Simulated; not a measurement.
# GaH₂ (doublet): one geometry, many settings at distance Ga1–H2 = 1.593 Å, part 2 of 2

Gaussian basis; the settings change from run to run.

**7. BCCD(T)/aug-cc-pVDZ**

Input file in.yaml:

```yaml
crystal:
  periodic: [false, false, false]
  atoms:
    - {symbol: Ga, position_ang: [0.000000, -0.022229, 0.000000]}
    - {symbol: H, position_ang: [0.000000, 0.768845, -1.383112]}
    - {symbol: H, position_ang: [0.000000, 0.768845, 1.383112]}
basis:
  gaussian: {orbitals: aug-cc-pVDZ}
magnetization: {spin_polarized: false, initial_magnetization: 1}
hamiltonian: {xc: {name: PBE0}}
correlation: {method: bccd_t, electrons: outside_noble_gas, diis_vectors: 2}
```

Launch:

```bash
dft run in.yaml --threads 1 --pin off --events-out ev --progress --plain --max-ram 2393MiB
```

Log:

```text
Functional definition: PBE0
  name "PBE0"
  cite "Adamo & Barone, J. Chem. Phys. 110, 6158 (1999) doi:10.1063/1.478522"
  cite "Perdew, Burke & Ernzerhof, Phys. Rev. Lett. 77, 3865 (1996) doi:10.1103/PhysRevLett.77.3865"
  parent pbe
  parameter a = 0.25
  parameter kappa = 0.804
  parameter beta = 0.06672455060314922
  exchange = (1 - a)*pbe_x(kappa = kappa, mu = beta*pi^2/3) + a*exact_x
  correlation = pbe_c(beta = beta)
576 factors; integrals over basis functions are off by at most 4.2e-4 eV
mean field evaluation 1: about -52400.3677 eV, gradient 1.0e1 eV
mean field evaluation 2: about -52400.3730 eV, gradient 1.0e1 eV
mean field evaluation 4: about -52400.8760 eV, gradient 9.6e-1 eV
mean field evaluation 8: about -52400.8804 eV, gradient 4.1e-3 eV
mean field -52400.88042962 eV, -1925.6968371959 hartree, gradient 3.8e-6 eV, S^2 0.750000; 0 other end points of the search recorded, 0 dependent functions left out
mean field evaluation 16: about -52362.9344 eV, gradient 6.1e0 eV
14 core orbitals not correlated: weight in the atoms' cores, before any rotation towards them, 0.998 or more for the frozen orbitals, at most 0.001 for the correlated occupied ones
reference -52363.23111577 eV, -1924.3132504318 hartree; 3, 2 occupied and 37, 38 virtual orbitals, 576 factors
second order -1.66934182 eV of doubles, -0.14177234 eV of singles
cycle   1  -2.17599367 eV  change   -3.7e-1 eV  update   4.6e-2
cycle   2  -2.30532245 eV  change   -1.3e-1 eV  update   1.5e-2
cycle   3  -2.31022254 eV  change   -4.9e-3 eV  update   3.3e-3
cycle   4  -2.31133716 eV  change   -1.1e-3 eV  update   1.1e-3
cycle   5  -2.31145095 eV  change   -1.1e-4 eV  update   4.2e-4
cycle   6  -2.31142932 eV  change    2.2e-5 eV  update   1.8e-4
cycle   7  -2.31137671 eV  change    5.3e-5 eV  update   8.1e-5
cycle   8  -2.31135546 eV  change    2.1e-5 eV  update   3.7e-5
cycle   9  -2.31134460 eV  change    1.1e-5 eV  update   1.8e-5
cycle  10  -2.31134254 eV  change    2.1e-6 eV  update   7.6e-6
cycle  11  -2.31134185 eV  change    6.9e-7 eV  update   3.7e-6
perturbative correction -0.03506324 eV, -0.0012885501 hartree
Total energy: -52365.57752085 eV, -1924.3994792281 hartree
```

Wall time 1.8 s (1 thread of AMD EPYC 9R45, shared host).

From the report: correlation -2.3464 eV; largest double amplitude 0.03.

**8. MRCISD+Q(relaxed)(5,6)/6-31G***

Input file in.yaml:

```yaml
crystal:
  periodic: [false, false, false]
  atoms:
    - {symbol: Ga, position_ang: [0.000000, -0.022229, 0.000000]}
    - {symbol: H, position_ang: [0.000000, 0.768845, -1.383112]}
    - {symbol: H, position_ang: [0.000000, 0.768845, 1.383112]}
basis:
  gaussian: {orbitals: "6-31G*", fitting: {mean_field: def2-universal-jkfit}}
magnetization: {spin_polarized: false, initial_magnetization: 1}
correlation: {method: fic_mrcisd_q_relaxed, electrons: outside_noble_gas, active_space: {window: {electrons: 5, orbitals: 6}, states: [{multiplicity: 2, weights: [0.5, 1]}, {multiplicity: 4, weights: [1]}]}}
```

The command is unchanged.

Log:

```text
Functional definition: HF
  name "HF"
  cite "Fock, Z. Phys. 61, 126 (1930) doi:10.1007/BF01340294"
  parent pbe
  exchange = exact_x
  correlation = 0
302 factors; integrals over basis functions are off by at most 9.3e-2 eV
mean field evaluation 1: about -52356.1648 eV, gradient 6.9e0 eV
mean field evaluation 2: about -52356.6202 eV, gradient 3.0e0 eV
mean field evaluation 4: about -52356.6977 eV, gradient 2.0e-1 eV
mean field evaluation 8: about -52356.6987 eV, gradient 9.1e-7 eV
mean field -52356.69865113 eV, -1924.0731867839 hartree, gradient 9.1e-7 eV, S^2 0.750000; 0 other end points of the search recorded, 0 dependent functions left out
reference -52356.69865113 eV, -1924.0731867839 hartree; 17, 16 occupied and 22, 23 virtual orbitals, 302 factors
state -52357.50780107 eV, -1924.1029224959 hartree
state -52355.88828968 eV, -1924.0434065499 hartree
contracted CI cycle   1: correlation -0.00000000 eV, -0.0000000000 hartree, residual 5.78e0 eV
contracted CI cycle   2: correlation -0.78231966 eV, -0.0287497174 hartree, residual 1.59e0 eV
contracted CI cycle   3: correlation -0.83015442 eV, -0.0305076123 hartree, residual 5.48e-1 eV
contracted CI cycle   4: correlation -0.83641879 eV, -0.0307378235 hartree, residual 1.78e-1 eV
contracted CI cycle   5: correlation -0.83710032 eV, -0.0307628695 hartree, residual 7.68e-2 eV
contracted CI cycle   6: correlation -0.83724087 eV, -0.0307680343 hartree, residual 3.52e-2 eV
contracted CI cycle   7: correlation -0.83726897 eV, -0.0307690672 hartree, residual 1.48e-2 eV
contracted CI cycle   8: correlation -0.83727438 eV, -0.0307692661 hartree, residual 6.97e-3 eV
contracted CI cycle   9: correlation -0.83727563 eV, -0.0307693119 hartree, residual 3.51e-3 eV
contracted CI cycle  10: correlation -0.83727593 eV, -0.0307693229 hartree, residual 1.46e-3 eV
contracted CI cycle  11: correlation -0.83727598 eV, -0.0307693247 hartree, residual 5.35e-4 eV
state -52357.50780107 eV, -1924.1029224959 hartree; corrected -52358.36610743 eV, -1924.1344646728 hartree
contracted CI cycle   1: correlation -0.00000000 eV, -0.0000000000 hartree, residual 5.62e0 eV
contracted CI cycle   2: correlation -0.77377055 eV, -0.0284355434 hartree, residual 1.44e0 eV
contracted CI cycle   3: correlation -0.81552870 eV, -0.0299701271 hartree, residual 4.94e-1 eV
contracted CI cycle   4: correlation -0.82052976 eV, -0.0301539124 hartree, residual 1.57e-1 eV
contracted CI cycle   5: correlation -0.82108568 eV, -0.0301743422 hartree, residual 6.07e-2 eV
contracted CI cycle   6: correlation -0.82116252 eV, -0.0301771659 hartree, residual 2.44e-2 eV
contracted CI cycle   7: correlation -0.82117433 eV, -0.0301776001 hartree, residual 9.22e-3 eV
contracted CI cycle   8: correlation -0.82117631 eV, -0.0301776730 hartree, residual 3.70e-3 eV
contracted CI cycle   9: correlation -0.82117662 eV, -0.0301776841 hartree, residual 1.52e-3 eV
contracted CI cycle  10: correlation -0.82117667 eV, -0.0301776861 hartree, residual 5.54e-4 eV
state -52355.88828968 eV, -1924.0434065499 hartree; corrected -52356.72988494 eV, -1924.0743346053 hartree
state -52353.17907269 eV, -1923.9438446619 hartree
contracted CI cycle   1: correlation 0.00000000 eV, 0.0000000000 hartree, residual 5.42e0 eV
contracted CI cycle   2: correlation -0.80137278 eV, -0.0294499065 hartree, residual 1.26e0 eV
contracted CI cycle   3: correlation -0.84030085 eV, -0.0308804868 hartree, residual 4.34e-1 eV
contracted CI cycle   4: correlation -0.84506253 eV, -0.0310554752 hartree, residual 1.49e-1 eV
contracted CI cycle   5: correlation -0.84566326 eV, -0.0310775517 hartree, residual 6.66e-2 eV
contracted CI cycle   6: correlation -0.84577466 eV, -0.0310816456 hartree, residual 2.73e-2 eV
contracted CI cycle   7: correlation -0.84579623 eV, -0.0310824382 hartree, residual 1.24e-2 eV
contracted CI cycle   8: correlation -0.84580039 eV, -0.0310825909 hartree, residual 5.84e-3 eV
contracted CI cycle   9: correlation -0.84580142 eV, -0.0310826288 hartree, residual 2.91e-3 eV
contracted CI cycle  10: correlation -0.84580163 eV, -0.0310826366 hartree, residual 1.23e-3 eV
contracted CI cycle  11: correlation -0.84580166 eV, -0.0310826378 hartree, residual 4.56e-4 eV
state -52353.17907269 eV, -1923.9438446619 hartree; corrected -52354.04905702 eV, -1923.9758159966 hartree
Total energy: -52355.98479827 eV, -1924.0469531753 hartree
```

It took 1.1 s on 1 thread of AMD EPYC 9R45, shared host.

From the report: 76 determinants; active occupations (of the averaged states) 1.95, 1.57, 0.80, 0.62, 0.03, 0.03.

**9. CCSD(T) on ROHF/pcseg-2**

Input file in.yaml:

```yaml
crystal:
  periodic: [false, false, false]
  atoms:
    - {symbol: Ga, position_ang: [0.000000, -0.022229, 0.000000]}
    - {symbol: H, position_ang: [0.000000, 0.768845, -1.383112]}
    - {symbol: H, position_ang: [0.000000, 0.768845, 1.383112]}
basis:
  gaussian: {orbitals: pcseg-2}
magnetization: {spin_polarized: false, initial_magnetization: 1}
correlation: {method: ccsd_t, electrons: outside_noble_gas}
output: {forces: true}
```

Same command.

Log:

```text
Functional definition: HF
  name "HF"
  cite "Fock, Z. Phys. 61, 126 (1930) doi:10.1007/BF01340294"
  parent pbe
  exchange = exact_x
  correlation = 0
441 factors; integrals over basis functions are off by at most 8.7e-4 eV
mean field evaluation 1: about -52364.0798 eV, gradient 7.7e0 eV
mean field evaluation 2: about -52364.0812 eV, gradient 7.7e0 eV
mean field evaluation 4: about -52364.7092 eV, gradient 1.4e0 eV
mean field evaluation 8: about -52364.7215 eV, gradient 6.8e-4 eV
mean field evaluation 16: about -52364.7215 eV, gradient 1.5e-6 eV
mean field evaluation 32: about -52362.7360 eV, gradient 1.3e-2 eV
mean field -52364.72146151 eV, -1924.3680196276 hartree, gradient 1.5e-6 eV, S^2 0.750000; 1 other end points of the search recorded, 0 dependent functions left out
determinant -52364.72146151 eV, -1924.3680196276 hartree, with singles and doubles -52367.12169651 eV, -1924.4562266367 hartree
determinant -52362.73601712 eV, -1924.2950558920 hartree, with singles and doubles -52365.43031248 eV, -1924.3940694203 hartree
14 core orbitals not correlated: weight in the atoms' cores, before any rotation towards them, 0.999 or more for the frozen orbitals, at most 0.001 for the correlated occupied ones
reference -52364.72146151 eV, -1924.3680196276 hartree; 3, 2 occupied and 54, 55 virtual orbitals, 441 factors
second order -1.81913459 eV of doubles, -0.01893219 eV of singles
cycle   1  -2.32106575 eV  change   -1.6e-1 eV  update   1.7e-2
cycle   2  -2.32658011 eV  change   -5.5e-3 eV  update   5.1e-3
cycle   3  -2.32932259 eV  change   -2.7e-3 eV  update   2.0e-3
cycle   4  -2.33034994 eV  change   -1.0e-3 eV  update   5.9e-4
cycle   5  -2.33054820 eV  change   -2.0e-4 eV  update   2.1e-4
cycle   6  -2.33058974 eV  change   -4.2e-5 eV  update   9.0e-5
cycle   7  -2.33061651 eV  change   -2.7e-5 eV  update   2.9e-5
cycle   8  -2.33061608 eV  change    4.3e-7 eV  update   8.7e-6
cycle   9  -2.33061443 eV  change    1.6e-6 eV  update   2.8e-6
cycle  10  -2.33061434 eV  change    9.4e-8 eV  update   9.7e-7
cycle  11  -2.33061419 eV  change    1.4e-7 eV  update   3.2e-7
perturbative correction -0.04168743 eV, -0.0015319849 hartree
the calculation of the forces begins
Total energy: -52367.09376314 eV, -1924.4552001044 hartree
Atom 0 at     0.000000    -0.022229     0.000000 Å, force     0.000000    -0.158838     0.000000 eV/Å
Atom 1 at     0.000000     0.768845    -1.383112 Å, force    -0.000000     0.079419    -0.119917 eV/Å
Atom 2 at     0.000000     0.768845     1.383112 Å, force    -0.000000     0.079419     0.119917 eV/Å
Dipole moment:     0.000000    -0.066835     0.000000 e Å
```

Wall time 3.5 s (1 thread of AMD EPYC 9R45, shared host); peak memory 0.26 GiB.

From the report: correlation -2.3723 eV; T1 0.020; largest double amplitude 0.03.

**10. CASSCF(1,7)/aug-cc-pVDZ**

Changes to in.yaml since step 9:

```diff
@@ -7,5 +7,4 @@
 basis:
-  gaussian: {orbitals: pcseg-2}
+  gaussian: {orbitals: aug-cc-pVDZ}
 magnetization: {spin_polarized: false, initial_magnetization: 1}
-correlation: {method: ccsd_t, electrons: outside_noble_gas}
-output: {forces: true}
+correlation: {active_space: {window: {electrons: 1, orbitals: 7}, states: [{multiplicity: 2, weights: [0.5, 0.5, 1, 1]}]}}
```

The command is unchanged.

Log:

```text
Functional definition: HF
  name "HF"
  cite "Fock, Z. Phys. 61, 126 (1930) doi:10.1007/BF01340294"
  parent pbe
  exchange = exact_x
  correlation = 0
952 factors; integrals over basis functions are off by at most 2.7e-7 eV
mean field evaluation 1: about -52362.9445 eV, gradient 6.9e0 eV
mean field evaluation 2: about -52362.9451 eV, gradient 6.9e0 eV
mean field evaluation 4: about -52363.5692 eV, gradient 6.8e-1 eV
mean field evaluation 8: about -52363.5740 eV, gradient 2.4e-4 eV
mean field -52363.57403539 eV, -1924.3258524952 hartree, gradient 1.7e-6 eV, S^2 0.750000; 0 other end points of the search recorded, 0 dependent functions left out
reference -52363.57403539 eV, -1924.3258524952 hartree; 17, 16 occupied and 37, 38 virtual orbitals, 952 factors
state -52363.40122839 eV, -1924.3195019551 hartree
state -52361.50313343 eV, -1924.2497482520 hartree
state -52358.67079474 eV, -1924.1456617249 hartree
state -52358.15080564 eV, -1924.1265524778 hartree
Total energy: -52359.75792709 eV, -1924.1856131021 hartree
```

Run time: 2.2 s. Hardware: 1 thread of AMD EPYC 9R45, shared host.

From the report: 7 determinants; active occupations (of the averaged states) 0.33, 0.33, 0.17, 0.17, 0.00, 0.00, 0.00.

**11. All runs side by side**

Where basis and cores are those of an earlier FCI/aug-cc-pVDZ run (-52365.7638 eV), and the state is the same kind, the miss against it is given.

```tsv
level	correlated	functions	energy (eV)	from FCI (meV)	time
FCI/STO-3G	outside noble gas	20	-51758.7423		0.57 s
MP2 on ROHF/aug-cc-pVDZ	outside noble gas	54	-52365.1790	584.8	1.1 s
CASSCF(3,4)/STO-3G		20	-51758.5441		1.4 s
MRCISD+Q(3,6)/6-31G*	outside noble gas	39	-52358.3644		1.4 s
CCSD(T) on UHF/aug-cc-pVDZ	outside noble gas	54	-52365.7565	7.3	1.2 s
BCCD(T)/aug-cc-pVDZ (on PBE0 orbitals)	outside noble gas	54	-52365.5775	186.3	1.8 s
MRCISD+Q(relaxed)(5,6)/6-31G* (mean of several states)	outside noble gas	39	-52355.9848		1.1 s
CCSD(T) on ROHF/pcseg-2	outside noble gas	71	-52367.0938		3.5 s
CASSCF(1,7)/aug-cc-pVDZ (mean of several states)		54	-52359.7579		2.2 s
```

**12. Outcome**

This closing draws on all 2 parts.

```
quantity                           value
    runs                               9
quickest              FCI/STO-3G, 0.57 s
 slowest  CCSD(T) on ROHF/pcseg-2, 3.5 s
```

What this shows: Total energies in different bases, with other cores or another treatment of relativity can't be set against each other. CCSD(T) on ROHF/pcseg-2 took 6 times as long as FCI/STO-3G; the jobs differ in more than the method. Among the correlated runs with a miss given, it spans +7 to +585 meV. Cores frozen from Kohn-Sham orbitals shift the total energy.
